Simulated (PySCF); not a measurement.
# C₆H₄FNO₂: NMR shifts in gas and solvents

Aim: compute the NMR shifts of C₆H₄FNO₂ (`O=[N+]([O-])c1ccccc1F`), and see what a dielectric continuum does where one was used.

Computed with PySCF 2.14.0, with density-fitted response routines of our own, on a single molecule, in the gas phase or a continuum. Atoms count from 0, in the outputs and in this text.

**The experiment to reproduce.**

From Viesser, Ducati, Tormena, Autschbach, PCCP 2018 (ESI), for a solution: ¹³C shift of C8 in CDCl3 against TMS 155.73 ppm.

From G. Saielli, R. Bini, A. Bagno, Computational 19F NMR. 2. Organic compounds, RSC Adv. 2014, ESI (exp. from Berger-Braun-Kalinowski 1994 and Everett 1995): ¹⁹F shift of F9 against CFCl3 (phase not stated) -118.3 ppm.

The runs below are set against these values where they give the same quantity.

### 1 The starting structure

14 atoms, charge 0, multiplicity 1; geometry from: GFN2-xTB. The atoms were then displaced at random by about 0.01 Å, so the start is not that level's minimum.

Bonds of the start (Å): O0–N1 1.20, N1–O2 1.20, N1–C3 1.41, C3–C4 1.40, C4–C5 1.38, C5–C6 1.39, C6–C7 1.38, C7–C8 1.37, C8–F9 1.34, C8–C3 1.41, C4–H10 1.08, C5–H11 1.07, C6–H12 1.12, C7–H13 1.10.

### 2 Optimising the geometry at PBE0-D3(BJ)/def2-TZVP

Job settings and geometry (Å):

```
{"job": {"xc": "PBE0", "basis": "def2-TZVP", "d3": "d3bj", "grid": 2, "shake": 0.01, "kind": "geom"}, "charge": 0, "multiplicity": 1}
O      2.807140     1.135590    -0.448000
N      2.306330     0.080060    -0.163320
O      2.924840    -0.918690     0.063200
C      0.901580     0.019740    -0.075020
C      0.157740     1.194050     0.107910
C     -1.218470     1.185120     0.232580
C     -1.888070    -0.026820     0.154100
C     -1.194050    -1.201620    -0.055810
C      0.169970    -1.181740    -0.140130
F      0.803970    -2.339690    -0.375320
H      0.708650     2.120890     0.182010
H     -1.747620     2.102080     0.396440
H     -3.000660    -0.034200     0.236200
H     -1.738520    -2.149830    -0.122600
```

Started as:

```console
OMP_NUM_THREADS=2 python probes_run.py task.json out
```

One launch serves the whole session: the jobs run in the order shown.

What it wrote:

```text
step   0  E = -535.62096255  max force = 0.053932
step   1  E = -535.62370427  max force = 0.012318
step   2  E = -535.62440834  max force = 0.007844
step   3  E = -535.62499158  max force = 0.009941
step   4  E = -535.62533434  max force = 0.007626
step   5  E = -535.62530308  max force = 0.005208
step   6  E = -535.62556724  max force = 0.003210
step   7  E = -535.62563904  max force = 0.002474
step   8  E = -535.62565262  max force = 0.001510
step   9  E = -535.62567030  max force = 0.000811
step  10  E = -535.62567261  max force = 0.001379
step  11  E = -535.62568138  max force = 0.000552
step  12  E = -535.62568490  max force = 0.000371
optimisation converged
```

Run time: 13 min. Hardware: 2 threads of AMD EPYC, shared host; peak memory 2.5 GiB.

The steps of the relaxation:

| step | energy from step 0 (eV) | largest force component (eV/Å) |
| --- | --- | --- |
| 0 | 0.0000 | 2.7733 |
| 1 | -0.0746 | 0.6334 |
| 2 | -0.0938 | 0.4034 |
| 3 | -0.1096 | 0.5112 |
| 4 | -0.1190 | 0.3921 |
| 5 | -0.1181 | 0.2678 |
| 6 | -0.1253 | 0.1651 |
| 7 | -0.1273 | 0.1272 |
| 8 | -0.1276 | 0.0776 |
| 9 | -0.1281 | 0.0417 |
| 10 | -0.1282 | 0.0709 |
| 11 | -0.1284 | 0.0284 |
| 12 | -0.1285 | 0.0191 |

Close pairs (by a distance rule), those that changed most:

| bond | before (Å) | after (Å) | change (Å) |
| --- | --- | --- | --- |
| N1–C3 | 1.409 | 1.462 | +0.053 |
| C6–H12 | 1.116 | 1.083 | -0.032 |
| C8–F9 | 1.341 | 1.322 | -0.019 |
| C7–C8 | 1.367 | 1.384 | +0.017 |
| C3–C8 | 1.408 | 1.393 | -0.015 |
| C3–C4 | 1.402 | 1.388 | -0.014 |
| N1–O2 | 1.196 | 1.209 | +0.013 |
| C7–H13 | 1.095 | 1.083 | -0.013 |

The final coordinates are the input of the step that follows.

| at the end point | value |
| --- | --- |
| point group (found at 0.08 Å tolerance) | C1 |
| rotational constants (GHz, main isotopes) | 2.333, 1.279, 0.836 |
| dipole moment (D) | 5.12 |

### 3 Shielding tensors: PBE0/pcSseg-2

Job settings and geometry (Å):

```
{"job": {"kind": "nmr", "xc": "PBE0", "basis": "pcSseg-2"}, "charge": 0, "multiplicity": 1}
O      2.858673     1.095185     0.052582
N      2.306925     0.041853     0.292547
O      2.855770    -0.958632     0.692504
C      0.858049    -0.003076     0.100459
C      0.170269     1.201450     0.061241
C     -1.201764     1.216063    -0.091778
C     -1.890568     0.017204    -0.221945
C     -1.210459    -1.187432    -0.199934
C      0.163086    -1.202454    -0.034879
F      0.776616    -2.372889    -0.043812
H      0.743149     2.113916     0.156692
H     -1.732481     2.159226    -0.110754
H     -2.966772     0.018124    -0.346760
H     -1.723131    -2.134314    -0.313173
```

With the program's defaults for keys left out, this is: GIAO PBE0/pcSseg-2 NMR shielding, non-relativistic, gas phase.

What it wrote:

```text
coarse grid: 13320 points
cycle   1  E = -535.3303701711  dE =  2.362e+00  |g| = 1.262e+00  |ddm| = 3.490e+00
cycle   2  E = -534.6665202857  dE =  6.638e-01  |g| = 2.382e+00  |ddm| = 2.585e+00
cycle   3  E = -535.6052320829  dE = -9.387e-01  |g| = 1.624e-01  |ddm| = 1.803e+00
cycle   4  E = -535.6072114816  dE = -1.979e-03  |g| = 1.314e-01  |ddm| = 2.533e-01
cycle   5  E = -535.6112907387  dE = -4.079e-03  |g| = 3.682e-02  |ddm| = 1.128e-01
cycle   6  E = -535.6115302572  dE = -2.395e-04  |g| = 1.578e-02  |ddm| = 3.031e-02
cycle   7  E = -535.6115713343  dE = -4.108e-05  |g| = 5.335e-03  |ddm| = 1.255e-02
cycle   8  E = -535.6115774071  dE = -6.073e-06  |g| = 1.091e-03  |ddm| = 4.017e-03
final grid: 133752 points
cycle   9  E = -535.6082368164  dE = -9.755e-05  |g| = 1.203e-02  |ddm| = 8.157e-02
cycle  10  E = -535.6081898325  dE =  4.698e-05  |g| = 2.033e-02  |ddm| = 2.237e-02
cycle  11  E = -535.6082643238  dE = -7.449e-05  |g| = 1.748e-03  |ddm| = 1.400e-02
cycle  12  E = -535.6082648827  dE = -5.589e-07  |g| = 6.326e-04  |ddm| = 1.682e-03
cycle  13  E = -535.6082649478  dE = -6.510e-08  |g| = 3.825e-04  |ddm| = 6.588e-04
cycle  14  E = -535.6082649738  dE = -2.599e-08  |g| = 1.155e-04  |ddm| = 3.103e-04
cycle  15  E = -535.6082649762  dE = -2.390e-09  |g| = 4.234e-05  |ddm| = 1.015e-04
cycle  16  E = -535.6082649766  dE = -3.815e-10  |g| = 7.663e-06  |ddm| = 3.389e-05
converged SCF energy = -535.6082649766

GIAO shielding tensors (ppm)
atom      isotropic    diamagn.    paramagn.     s11        s22        s33       span
  0 O     -298.601     395.333    -693.935   -623.578   -431.929    159.702    783.280
  1 N     -137.042     305.665    -442.707   -285.675   -170.894     45.443    331.118
  2 O     -336.227     393.377    -729.604   -713.988   -450.763    156.071    870.059
  3 C       39.165     260.524    -221.358    -15.594     22.255    110.834    126.429
  4 C       47.540     255.257    -207.717    -48.166     18.602    172.184    220.350
  5 C       54.138     253.998    -199.860    -52.838     38.001    177.250    230.089
  6 C       40.182     253.174    -212.992    -73.956     20.936    173.566    247.522
  7 C       58.665     255.929    -197.264    -30.488     42.421    164.063    194.551
  8 C       15.548     253.374    -237.826    -55.152     11.799     89.996    145.147
  9 F      288.534     466.452    -177.918    194.217    247.703    423.682    229.465
 10 H       22.797      31.634      -8.837     19.337     22.485     26.570      7.234
 11 H       24.026      30.524      -6.498     20.656     24.300     27.123      6.467
 12 H       23.618      29.515      -5.897     20.570     23.212     27.072      6.502
 13 H       24.040      30.805      -6.766     20.880     23.694     27.544      6.663
```

It took 2.2 min on 2 threads of AMD EPYC, shared host; peak memory 2.7 GiB.

Shifts follow as δ = σ(reference) − σ, with reference shieldings (ppm) from runs at the same level and on the same kind of geometry: ¹H TMS 31.52, ¹³C TMS 186.0, ¹⁹F CFCl3 174.3, ¹⁵N NH3 263.8, ¹⁷O H2O 329.5. The references are single molecules in the gas phase, so shifts against H2O, NH3, PH3, H3PO4 or CFCl3 are not on the usual liquid scales and can be off by tens of ppm. Atoms listed in one row are averaged.

| atoms | environment | σ (ppm) | δ (ppm) | measured |
| --- | --- | --- | --- | --- |
| C8 | aromatic carbon bearing fluorine | 15.5 | 170.5 | 155.7 [a] |
| C3 | aromatic carbon bearing nitrogen | 39.2 | 146.9 | – |
| C6 | aromatic CH | 40.2 | 145.9 | – |
| C4 | aromatic CH | 47.5 | 138.5 | – |
| C5 | aromatic CH | 54.1 | 131.9 | – |
| C7 | aromatic CH | 58.7 | 127.4 | – |
| H10 | hydrogen on an aromatic CH | 22.80 | 8.73 | – |
| H12 | hydrogen on an aromatic CH | 23.62 | 7.91 | – |
| H11 | hydrogen on an aromatic CH | 24.03 | 7.50 | – |
| H13 | hydrogen on an aromatic CH | 24.04 | 7.48 | – |
| O0, O2 | oxygen bonded to N | -317.4 | 647.0 | – |
| N1 | nitro nitrogen | -137.0 | 400.8 | – |
| F9 | aryl fluorine | 288.5 | -114.2 | -118.3 [b] |

Measured data from: [a] solution, CDCl3; Viesser, Ducati, Tormena, Autschbach, PCCP 2018 (ESI), against TMS; [b] G. Saielli, R. Bini, A. Bagno, Computational 19F NMR. 2. Organic compounds, RSC Adv. 2014, ESI (exp. from Berger-Braun-Kalinowski 1994 and Everett 1995), against CFCl3.

Charges from the same density, by scheme (e):

| atoms | Mulliken | IAO | Hirshfeld | ESP fit |
| --- | --- | --- | --- | --- |
| O0, O2 | -0.32 | -0.38 | -0.19 | -0.41 |
| N1 | 0.43 | 0.59 | 0.22 | 0.69 |
| C3 | -0.12 | -0.02 | 0.01 | 0.10 |
| C4 | 0.05 | -0.13 | -0.04 | -0.28 |
| C5 | -0.04 | -0.16 | -0.05 | -0.12 |
| C6 | 0.04 | -0.12 | -0.03 | -0.12 |
| C7 | -0.10 | -0.19 | -0.06 | -0.21 |
| C8 | 0.42 | 0.32 | 0.10 | 0.22 |
| F9 | -0.23 | -0.24 | -0.06 | -0.14 |

Mayer bond orders: O0–N1 1.55, N1–O2 1.58, N1–C3 0.95, C3–C4 1.32, C4–C5 1.43, C5–C6 1.40, C6–C7 1.37, C7–C8 1.45, C8–F9 0.88, C8–C3 1.44.

Ring of atoms C3, C4, C5, C6, C7, C8: NICS(0) -10.9, NICS(1) -10.0, NICS(1)zz -26.8 ppm (means of both faces).

### 4 NMR shieldings: KT3/pcSseg-2

Settings changed since step 3:

```diff
@@ -1,2 +1,2 @@
-{"job": {"kind": "nmr", "xc": "PBE0", "basis": "pcSseg-2"}, "charge": 0, "multiplicity": 1}
+{"job": {"kind": "nmr", "xc": "KT3", "basis": "pcSseg-2", "pop": false}, "charge": 0, "multiplicity": 1}
 O      2.858673     1.095185     0.052582
```

Level: GIAO KT3/pcSseg-2 NMR shielding, non-relativistic, gas phase.

What it wrote:

```text
coarse grid: 13320 points
cycle   1  E = -543.5877996357  dE =  2.102e+00  |g| = 1.399e+00  |ddm| = 4.252e+00
cycle   2  E = -542.1555032456  dE =  1.432e+00  |g| = 3.161e+00  |ddm| = 4.525e+00
cycle   3  E = -543.8984544327  dE = -1.743e+00  |g| = 3.593e-01  |ddm| = 3.675e+00
cycle   4  E = -543.9131100451  dE = -1.466e-02  |g| = 2.718e-01  |ddm| = 5.806e-01
cycle   5  E = -543.9286946232  dE = -1.558e-02  |g| = 1.396e-01  |ddm| = 2.623e-01
cycle   6  E = -543.9323469836  dE = -3.652e-03  |g| = 6.184e-02  |ddm| = 1.139e-01
cycle   7  E = -543.9330830346  dE = -7.361e-04  |g| = 1.728e-02  |ddm| = 4.827e-02
cycle   8  E = -543.9331527776  dE = -6.974e-05  |g| = 4.488e-03  |ddm| = 1.548e-02
cycle   9  E = -543.9331570576  dE = -4.280e-06  |g| = 1.575e-03  |ddm| = 5.816e-03
final grid: 133752 points
cycle  10  E = -543.9499467303  dE = -6.167e-04  |g| = 2.697e-02  |ddm| = 5.022e-01
cycle  11  E = -543.9496211319  dE =  3.256e-04  |g| = 5.204e-02  |ddm| = 6.643e-02
cycle  12  E = -543.9500521449  dE = -4.310e-04  |g| = 4.339e-03  |ddm| = 4.675e-02
cycle  13  E = -543.9500551298  dE = -2.985e-06  |g| = 2.130e-03  |ddm| = 4.092e-03
cycle  14  E = -543.9500560450  dE = -9.152e-07  |g| = 7.755e-04  |ddm| = 1.959e-03
cycle  15  E = -543.9500561812  dE = -1.362e-07  |g| = 2.148e-04  |ddm| = 7.176e-04
cycle  16  E = -543.9500561837  dE = -2.542e-09  |g| = 1.909e-04  |ddm| = 2.553e-04
cycle  17  E = -543.9500561911  dE = -7.401e-09  |g| = 3.263e-05  |ddm| = 1.401e-04
cycle  18  E = -543.9500561913  dE = -2.055e-10  |g| = 1.290e-05  |ddm| = 3.623e-05
converged SCF energy = -543.9500561913

GIAO shielding tensors (ppm)
atom      isotropic    diamagn.    paramagn.     s11        s22        s33       span
  0 O     -257.488     395.751    -653.239   -544.988   -371.836    144.359    689.348
  1 N     -103.829     304.893    -408.722   -232.451   -116.628     37.593    270.044
  2 O     -288.424     394.164    -682.588   -615.476   -386.651    136.855    752.332
  3 C       46.470     268.472    -222.003     -0.120     29.767    109.762    109.882
  4 C       57.000     259.060    -202.060    -29.069     33.356    166.715    195.784
  5 C       62.322     257.631    -195.308    -34.667     50.658    170.976    205.643
  6 C       50.339     256.756    -206.417    -52.613     36.523    167.106    219.719
  7 C       66.676     258.708    -192.032    -13.975     54.612    159.390    173.364
  8 C       23.202     256.715    -233.513    -33.407     15.923     87.089    120.495
  9 F      273.697     467.374    -193.678    181.431    236.188    403.470    222.039
 10 H       23.273      31.200      -7.927     20.001     23.132     26.686      6.685
 11 H       24.437      29.309      -4.872     21.225     24.951     27.136      5.911
 12 H       24.063      28.052      -3.988     21.089     24.006     27.095      6.006
 13 H       24.439      29.681      -5.241     21.488     24.303     27.527      6.038
```

It took 2.6 min on 2 threads of AMD EPYC, shared host; peak memory 2 GiB.

This run: δ C8 160.0, C3 136.8, C6 132.9, C4 126.2, H10 8.36, H12 7.57 ppm.

### 5 Shielding tensors: wB97X-D/pcSseg-2

Settings changed since step 4:

```diff
@@ -1,2 +1,2 @@
-{"job": {"kind": "nmr", "xc": "KT3", "basis": "pcSseg-2", "pop": false}, "charge": 0, "multiplicity": 1}
+{"job": {"kind": "nmr", "xc": "wB97X-D", "basis": "pcSseg-2", "pop": false}, "charge": 0, "multiplicity": 1}
 O      2.858673     1.095185     0.052582
```

Method: GIAO wB97X-D/pcSseg-2 NMR shielding, non-relativistic, gas phase.

What it wrote:

```text
coarse grid: 13320 points
cycle   1  E = -535.6741617572  dE =  2.701e+00  |g| = 1.355e+00  |ddm| = 3.385e+00
cycle   2  E = -535.3550596415  dE =  3.191e-01  |g| = 2.036e+00  |ddm| = 2.177e+00
cycle   3  E = -536.0044990756  dE = -6.494e-01  |g| = 9.412e-02  |ddm| = 1.317e+00
cycle   4  E = -536.0057460260  dE = -1.247e-03  |g| = 6.111e-02  |ddm| = 1.299e-01
cycle   5  E = -536.0065806932  dE = -8.347e-04  |g| = 1.465e-02  |ddm| = 5.656e-02
cycle   6  E = -536.0066381811  dE = -5.749e-05  |g| = 5.744e-03  |ddm| = 1.721e-02
cycle   7  E = -536.0066473388  dE = -9.158e-06  |g| = 3.404e-03  |ddm| = 7.699e-03
cycle   8  E = -536.0066502419  dE = -2.903e-06  |g| = 1.614e-03  |ddm| = 3.646e-03
final grid: 133752 points
cycle   9  E = -536.0054160446  dE = -2.533e-04  |g| = 9.677e-03  |ddm| = 8.811e-02
cycle  10  E = -536.0054105005  dE =  5.544e-06  |g| = 1.187e-02  |ddm| = 1.487e-02
cycle  11  E = -536.0054315789  dE = -2.108e-05  |g| = 1.766e-03  |ddm| = 7.386e-03
cycle  12  E = -536.0054319105  dE = -3.316e-07  |g| = 1.213e-03  |ddm| = 1.946e-03
cycle  13  E = -536.0054321608  dE = -2.502e-07  |g| = 2.534e-04  |ddm| = 8.861e-04
cycle  14  E = -536.0054321730  dE = -1.230e-08  |g| = 6.676e-05  |ddm| = 2.519e-04
cycle  15  E = -536.0054321746  dE = -1.525e-09  |g| = 3.949e-05  |ddm| = 1.018e-04
cycle  16  E = -536.0054321752  dE = -6.589e-10  |g| = 9.975e-06  |ddm| = 6.558e-05
converged SCF energy = -536.0054321752

GIAO shielding tensors (ppm)
atom      isotropic    diamagn.    paramagn.     s11        s22        s33       span
  0 O     -305.437     394.535    -699.972   -633.703   -442.783    160.174    793.877
  1 N     -145.246     306.181    -451.427   -298.749   -182.787     45.797    344.546
  2 O     -344.175     392.661    -736.836   -726.067   -463.533    157.075    883.142
  3 C       37.572     259.432    -221.860    -18.992     22.112    109.596    128.589
  4 C       45.908     253.141    -207.233    -52.103     17.239    172.587    224.690
  5 C       53.116     252.275    -199.159    -56.170     37.679    177.839    234.009
  6 C       38.538     251.547    -213.009    -78.593     19.823    174.383    252.976
  7 C       57.574     253.929    -196.356    -33.400     41.859    164.262    197.662
  8 C       14.156     252.566    -238.410    -59.608     11.992     90.085    149.692
  9 F      295.477     466.867    -171.389    204.043    257.085    425.305    221.262
 10 H       22.869      31.488      -8.619     19.400     22.557     26.649      7.249
 11 H       24.118      30.793      -6.674     20.759     24.375     27.221      6.461
 12 H       23.697      29.785      -6.088     20.705     23.234     27.152      6.447
 13 H       24.128      30.823      -6.695     20.940     23.791     27.654      6.714
```

Wall time 2.8 min (2 threads of AMD EPYC, shared host); peak memory 2.8 GiB.

In short: δ C8 172.1, C3 148.7, C6 147.8, C4 140.4, H10 8.77, H12 7.94 ppm.

### 6 Nuclear shieldings: B97-2/pcSseg-2

Settings changed since step 5:

```diff
@@ -1,2 +1,2 @@
-{"job": {"kind": "nmr", "xc": "wB97X-D", "basis": "pcSseg-2", "pop": false}, "charge": 0, "multiplicity": 1}
+{"job": {"kind": "nmr", "xc": "B97-2", "basis": "pcSseg-2", "pop": false}, "charge": 0, "multiplicity": 1}
 O      2.858673     1.095185     0.052582
```

Level: GIAO B97-2/pcSseg-2 NMR shielding, non-relativistic, gas phase.

What it wrote:

```text
coarse grid: 13320 points
cycle   1  E = -535.7122874384  dE =  2.309e+00  |g| = 1.292e+00  |ddm| = 3.479e+00
cycle   2  E = -534.9650529311  dE =  7.472e-01  |g| = 2.483e+00  |ddm| = 2.750e+00
cycle   3  E = -535.9974720057  dE = -1.032e+00  |g| = 1.842e-01  |ddm| = 1.962e+00
cycle   4  E = -536.0004643940  dE = -2.992e-03  |g| = 1.438e-01  |ddm| = 2.857e-01
cycle   5  E = -536.0054123751  dE = -4.948e-03  |g| = 4.327e-02  |ddm| = 1.252e-01
cycle   6  E = -536.0057593877  dE = -3.470e-04  |g| = 1.823e-02  |ddm| = 3.527e-02
cycle   7  E = -536.0058153405  dE = -5.595e-05  |g| = 6.138e-03  |ddm| = 1.434e-02
cycle   8  E = -536.0058233096  dE = -7.969e-06  |g| = 1.276e-03  |ddm| = 4.591e-03
final grid: 133752 points
cycle   9  E = -536.0027325789  dE = -1.441e-04  |g| = 7.652e-03  |ddm| = 1.188e-01
cycle  10  E = -536.0027221465  dE =  1.043e-05  |g| = 1.095e-02  |ddm| = 1.524e-02
cycle  11  E = -536.0027413223  dE = -1.918e-05  |g| = 1.783e-03  |ddm| = 9.264e-03
cycle  12  E = -536.0027417670  dE = -4.447e-07  |g| = 9.883e-04  |ddm| = 1.655e-03
cycle  13  E = -536.0027419277  dE = -1.607e-07  |g| = 3.641e-04  |ddm| = 7.195e-04
cycle  14  E = -536.0027419534  dE = -2.570e-08  |g| = 3.790e-05  |ddm| = 2.423e-04
cycle  15  E = -536.0027419535  dE = -1.849e-10  |g| = 2.122e-05  |ddm| = 3.920e-05
converged SCF energy = -536.0027419535

GIAO shielding tensors (ppm)
atom      isotropic    diamagn.    paramagn.     s11        s22        s33       span
  0 O     -290.195     395.572    -685.767   -610.649   -420.069    160.133    770.782
  1 N     -130.722     306.065    -436.787   -275.105   -161.910     44.849    319.954
  2 O     -326.529     393.625    -720.154   -697.699   -438.120    156.233    853.931
  3 C       40.926     261.563    -220.638    -11.881     23.636    111.022    122.903
  4 C       49.772     255.624    -205.852    -43.824     21.963    171.179    215.003
  5 C       56.272     254.385    -198.113    -48.265     41.156    175.925    224.189
  6 C       42.688     253.456    -210.768    -68.872     24.629    172.307    241.179
  7 C       60.749     256.086    -195.337    -26.368     45.260    163.354    189.722
  8 C       17.725     253.973    -236.248    -50.225     13.662     89.737    139.961
  9 F      289.451     467.110    -177.659    196.015    250.331    422.009    225.994
 10 H       22.985      31.732      -8.746     19.542     22.717     26.696      7.154
 11 H       24.207      30.610      -6.403     20.866     24.530     27.226      6.359
 12 H       23.804      29.520      -5.715     20.779     23.462     27.172      6.394
 13 H       24.224      30.826      -6.602     21.075     23.932     27.664      6.588
```

It took 2.1 min on 2 threads of AMD EPYC, shared host; peak memory 2.7 GiB.

In short: δ C8 167.7, C3 144.5, C6 142.7, C4 135.6, H10 8.65, H12 7.83 ppm.

[end of part 1 of 2]
